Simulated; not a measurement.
# TiRh: varying the input, part 2 of 2

Aim: change settings of a sound input for TiRh at random, sound and unsound, see how each run ends, and step back from each failure until it runs.

DFT PBE, scalar-relativistic, plane waves, PAW for the reference; the trials change it, as their inputs show. Earlier steps stand in the parts before.

These settings were drawn at random to show what each does; none of the numbers is a converged property of the crystal.

The input of step 2, to which the differences refer:

```yaml
crystal:
  lattice:
    - [3.115202, 0.0, 0.0]
    - [0.0, 3.115202, 0.0]
    - [0.0, 0.0, 3.115202]
  atoms:
    - { symbol: Ti, position: [0.5, 0.5, 0.5] }
    - { symbol: Rh, position: [0.0, 0.0, 0.0] }
basis:
  ecutwfc: 420
kpoints:
  mp_grid: { grid: [6, 6, 6] }
hamiltonian:
  xc: pbe
scf:
  occupations: { method: gaussian, width: 0.1 }
output:
  forces: true
  stress: true
  eigenvalues: true
```

## Step 9: Trial 4

The input, input.yaml:

```yaml
crystal:
  lattice:
    - [3.115202, 0.0, 0.0]
    - [0.0, 3.115202, 0.0]
    - [0.0, 0.0, 3.115202]
  atoms:
    - { symbol: Ti, position: [0.5, 0.5, 0.5], spin: 4.0 }
    - { symbol: Rh, position: [0.0, 0.0, 0.0], spin: 4.0 }
basis:
  ecutwfc: 420
  ecutrho_ratio: -4
kpoints:
  mp_grid: { grid: [6, 6, 6] }
hamiltonian:
  xc: pbe
scf:
  occupations: { method: gaussian, width: 0.1 }
  lower_state_search: "off"
  max_iter: 60
output:
  forces: true
  stress: true
  eigenvalues: true
  populations: true
magnetization:
  spin_polarized: false
```

The run is started by

```bash
dft run input.yaml --threads 1 --pin off --max-ram 1331MiB --backend cpu --events-out ev --progress --plain --runs-dir out
```

What it wrote:

```text
Error: YAML parse error: error: line 11 column 18: invalid u32
  --> <input>:11:18
   |
 9 | basis:
10 |   ecutwfc: 420
11 |   ecutrho_ratio: -4
   |                  ^ invalid u32
12 | kpoints:
13 |   mp_grid: { grid: [6, 6, 6] }
   |
```

It took 0.08 s on 1 thread, shared host; peak memory 0.05 GiB.

The program refuses the input.

## Step 10: Trial 4, with the density cutoff set back

Changes to input.yaml since step 9:

```diff
@@ -10,3 +10,2 @@
   ecutwfc: 420
-  ecutrho_ratio: -4
 kpoints:
```

The run is started by

```bash
dft run input.yaml --threads 1 --pin off --max-ram 1331MiB --backend cpu --events-out ev --progress --plain --runs-dir out
```

What it wrote:

```text
Error: inconsistent input (magnetization.spin_polarized): false but per-atom `spin:`, `per_species`, `initial_magnetization`, `magnetic_field`, or `spin_locking` is set
```

Wall time 0.06 s (1 thread, shared host); peak memory 0.05 GiB.

The program refuses the input.

## Step 11: Trial 4, with the spin settings set back

The input, input.yaml:

```yaml
crystal:
  lattice:
    - [3.115202, 0.0, 0.0]
    - [0.0, 3.115202, 0.0]
    - [0.0, 0.0, 3.115202]
  atoms:
    - { symbol: Ti, position: [0.5, 0.5, 0.5] }
    - { symbol: Rh, position: [0.0, 0.0, 0.0] }
basis:
  ecutwfc: 420
kpoints:
  mp_grid: { grid: [6, 6, 6] }
hamiltonian:
  xc: pbe
scf:
  occupations: { method: gaussian, width: 0.1 }
  max_iter: 60
output:
  forces: true
  stress: true
  eigenvalues: true
```

The run is started by

```bash
dft run input.yaml --threads 1 --pin off --max-ram 1331MiB --backend cpu --events-out ev --progress --plain --runs-dir out
```

What it wrote (excerpt; [...] marks lines left out):

```text
Warning: RAYON_NUM_THREADS=1 ignored (pool sized by the plan → 1); use --threads N
[...]
Pseudopotentials: kind: paw
Pseudopotential: Ti, paw, valence charge 12, recommended cutoff 420 eV (normal), Ti.paw
Pseudopotential: Rh, paw, valence charge 17, recommended cutoff 420 eV (normal), Rh.paw
Functional definition: PBE
[...]
Crystal: 2 atoms, lattice volume = 30.231 Å³
Basis set: ecut = 420 eV, 619 PW (Γ), exchange–correlation on 48×48×48 points (8 copies of the dense FFT grid, shifted against one another)
Bands: 19, of which v1, the nominal top of the filled ones, is band 15 counted from 1 (14 counted from 0)
Symmetry: 48 space group operations
Space group: Pm-3m (ITA 221), of the structure as read, at distance tolerance 3.1e-5 Å
k-points: 20 of 216
[...]
SCF iter   1: F=—  HF=-8904.004567 eV  |F-HF|=—  |Δ(HF+E_count)|=         —  Δρ=3.23e-3  dr2=2.42e-3  ethr=1.77e-3  ⟨swp⟩=4.3  Hψ=1464  notcnv=0
[...]
SCF iter   6: F=-8904.004754 eV  HF=-8904.004754 eV  |F-HF|=1.15e-9  |Δ(HF+E_count)|=   2.47e-9  Δρ=2.60e-6  dr2=1.46e-9  ethr=1.83e-10  ⟨swp⟩=2.6  Hψ=1203  notcnv=0
[...]
SCF converged after 6 iterations
Free energy (F): -8904.004754 eV
[...]
E sigma→0 (E₀):  -8903.997543 eV
Entropy (-TS):   -0.014423 eV (-7.211 meV/atom)
Fermi energy:    18.252317 eV
[...]
--- Forces (eV/Å), atoms counted from 1 ---
  atom   1  Ti     0.00000000    -0.00000000     0.00000000
  atom   2  Rh    -0.00000000    -0.00000000    -0.00000000
[...]
--- Stress (GPa, compression-positive) ---
       -0.640983       0.000000       0.000000
        0.000000      -0.640983       0.000000
        0.000000       0.000000      -0.640983
  P = ⅓ Tr σ = -0.6410 GPa (-6.410 kbar)
--- Band table (eV; the first three rows and the last of 20) ---
  k-point 0: bands = ["-60.5416", "-39.2960", "-28.4074", "-28.4074", "-28.4074", "-15.4368", "-15.4368", "-15.4368", "10.8657", "13.2064", "13.2064", "15.9994", "15.9994", "15.9994", "19.0782", "19.0782", "20.7094", "20.7094", "20.7094"]
[...]
```

Wall time 2.3 s (1 thread of an x86-64 CPU, shared host); peak memory 0.3 GiB.

The run converges in 6 SCF iterations on 20 irreducible k-points: the reference's energy to 0.01 meV per atom, pressure -0.64 GPa, no gap on the mesh.

## Step 12: Trial 5

Changes to input.yaml since step 2:

```diff
@@ -8,6 +8,7 @@
     - { symbol: Rh, position: [0.0, 0.0, 0.0] }
+  symmetry: { time_reversal: false }
 basis:
-  ecutwfc: 420
+  ecutwfc: 170
 kpoints:
-  mp_grid: { grid: [6, 6, 6] }
+  mp_grid: { grid: [2.5, 2, 2] }
 hamiltonian:
@@ -16,2 +17,3 @@
   occupations: { method: gaussian, width: 0.1 }
+  max_iter: 54
 output:
@@ -20 +22,2 @@
   eigenvalues: true
+nspin: 2
```

The run is started by

```bash
dft run input.yaml --threads 1 --pin off --max-ram 1331MiB --backend cpu --events-out ev --progress --plain --runs-dir out
```

What it wrote:

```text
Error: YAML parse error: error: line 13 column 21: invalid u32
  --> <input>:13:21
   |
11 |   ecutwfc: 170
12 | kpoints:
13 |   mp_grid: { grid: [2.5, 2, 2] }
   |                     ^ invalid u32
14 | hamiltonian:
15 |   xc: pbe
   |
```

It took 0.04 s on 1 thread, shared host; peak memory 0.05 GiB.

The program refuses the input.

## Step 13: Trial 5, with the k-points set back

Changes to input.yaml since step 12:

```diff
@@ -12,3 +12,3 @@
 kpoints:
-  mp_grid: { grid: [2.5, 2, 2] }
+  mp_grid: { grid: [6, 6, 6] }
 hamiltonian:
```

The run is started by

```bash
dft run input.yaml --threads 1 --pin off --max-ram 1331MiB --backend cpu --events-out ev --progress --plain --runs-dir out
```

What it wrote:

```text
Error: YAML parse error: error: line 23 column 1: unknown field `nspin`, expected one of crystal, accuracy, basis, kpoints, hamiltonian, magnetization, projection, total_charge, correlation, batch, efield, external_charges, scf, relax, neb, saddle, md, ramp, phonons, dielectric, real_time, elastic, magnetic_configurations, gw, evaluate, workflow, output, checkpoint, execution
  --> <input>:23:1
   |
21 |   stress: true
22 |   eigenvalues: true
23 | nspin: 2
   | ^ unknown field `nspin`, expected one of crystal, accuracy, basis, kpoints, hamiltonian, magnetization, projection, total_charge, correlation, batch, efield, external_charges, scf, relax, neb, saddle, md, ramp, phonons, dielectric, real_time, elastic, magnetic_configurations, gw, evaluate, workflow, output, checkpoint, execution
```

Wall time 0.02 s (1 thread, shared host); peak memory 0.05 GiB.

The program refuses the input.

## Step 14: Trial 5, without the unknown key

Changes to input.yaml since step 13:

```diff
@@ -22,2 +22 @@
   eigenvalues: true
-nspin: 2
```

The run is started by

```bash
dft run input.yaml --threads 1 --pin off --max-ram 1331MiB --backend cpu --events-out ev --progress --plain --runs-dir out
```

What it wrote:

```text
Error: inconsistent input (crystal.symmetry.time_reversal, crystal.symmetry.detect): time_reversal: false is refused where crystal.symmetry.detect is not typed false — with detection left on, false cannot take time reversal from the run: detection, or the section that takes its place, decides whether it is kept; type detect: false (a key that needs symmetry detection or time reversal refuses this as the deck is read) to solve every point of the mesh, or of kpoints.list, by itself, or drop time_reversal
```

Run time: 0.03 s. Hardware: 1 thread, shared host; peak memory 0.05 GiB.

The program refuses the input.

## Step 15: Trial 5, with the symmetry keys set back

Changes to input.yaml since step 14:

```diff
@@ -8,3 +8,2 @@
     - { symbol: Rh, position: [0.0, 0.0, 0.0] }
-  symmetry: { time_reversal: false }
 basis:
```

The run is started by

```bash
dft run input.yaml --threads 1 --pin off --max-ram 1331MiB --backend cpu --events-out ev --progress --plain --runs-dir out
```

What it wrote (excerpt; [...] marks lines left out):

```text
Warning: basis.ecutwfc = 170 eV is below the records' recommended 420 eV, and the density's cutoff is lower with it unless basis.ecutrho_ratio is high enough to keep the records' density cutoff: compare with a run at a higher cutoff
Warning: RAYON_NUM_THREADS=1 ignored (pool sized by the plan → 1); use --threads N
[...]
Pseudopotentials: kind: paw
Pseudopotential: Ti, paw, valence charge 12, recommended cutoff 420 eV (normal), Ti.paw
Pseudopotential: Rh, paw, valence charge 17, recommended cutoff 420 eV (normal), Rh.paw
Functional definition: PBE
[...]
Crystal: 2 atoms, lattice volume = 30.231 Å³
Basis set: ecut = 170 eV, 147 PW (Γ), exchange–correlation on 30×30×30 points (8 copies of the dense FFT grid, shifted against one another)
Bands: 19, of which v1, the nominal top of the filled ones, is band 15 counted from 1 (14 counted from 0)
Symmetry: 48 space group operations
Space group: Pm-3m (ITA 221), of the structure as read, at distance tolerance 3.1e-5 Å
k-points: 20 of 216
[...]
SCF iter   1: F=—  HF=-8867.871691 eV  |F-HF|=—  |Δ(HF+E_count)|=         —  Δρ=3.01e-1  dr2=2.00e1  ethr=1.77e-3  ⟨swp⟩=3.8  Hψ=1333  notcnv=0
[...]
SCF iter   8: F=-8860.992532 eV  HF=-8860.992532 eV  |F-HF|=1.13e-9  |Δ(HF+E_count)|=   1.63e-8  Δρ=3.51e-6  dr2=3.00e-9  ethr=2.05e-10  ⟨swp⟩=2.0  Hψ=967  notcnv=0
[...]
SCF converged after 8 iterations
Free energy (F): -8860.992532 eV
[...]
E sigma→0 (E₀):  -8860.988231 eV
Entropy (-TS):   -0.008602 eV (-4.301 meV/atom)
Fermi energy:    18.350614 eV
[...]
--- Forces (eV/Å), atoms counted from 1 ---
  atom   1  Ti     0.00000000     0.00000000     0.00000000
  atom   2  Rh     0.00000000     0.00000000    -0.00000000
[...]
--- Stress (GPa, compression-positive) ---
      -27.821399      -0.000000       0.000000
        0.000000     -27.821399       0.000000
        0.000000       0.000000     -27.821399
  P = ⅓ Tr σ = -27.8214 GPa (-278.214 kbar)
--- Band table (eV; the first three rows and the last of 20) ---
  k-point 0: bands = ["-65.5470", "-43.0790", "-31.3922", "-31.3922", "-31.3922", "-17.0765", "-17.0765", "-17.0765", "10.9515", "14.3303", "14.3303", "16.5202", "16.5202", "16.5202", "18.1240", "18.1240", "21.8354", "21.8354", "21.8354"]
[...]
```

It took 1.6 s on 1 thread of an x86-64 CPU, shared host; peak memory 0.28 GiB.

The run converges in 8 SCF iterations on 20 irreducible k-points: energy 21.50 eV per atom above the reference, pressure -27.82 GPa, no gap on the mesh. It warns that the cutoff lies under the recommended one.

## Step 16: Results

This closing draws on all 2 parts.

| trial | keys drawn | first outcome | set back | last run, energy against the reference (per atom) | its CPU time |
| --- | --- | --- | --- | --- | --- |
| 1 | the k-points, the mixing, the occupations, the density cutoff | converged | none | -363 meV | 1.9 s |
| 2 | the k-points, the mixing, the occupations, the density cutoff | refused | the occupations | -556 meV | 7.3 s |
| 3 | the structure, the occupations, the functional, the grid and accuracy keys | refused | the structure, the grid and accuracy keys | n/a | 2.2 s |
| 4 | the SCF limits, the density cutoff, the spin settings | refused | the density cutoff, the spin settings | 0.00 meV | 2 s |
| 5 | the wavefunction cutoff, the k-points, the symmetry keys, an unknown key | refused | the k-points, an unknown key, the symmetry keys | 21.50 eV | 1.5 s |

Of the 5 drawn inputs in this table 1 converged at once. Energies (at zero smearing) are compared only where functional, U, dispersion, potentials, charge, fields and number of atoms are the reference's. Settings here are deliberately varied, not converged.
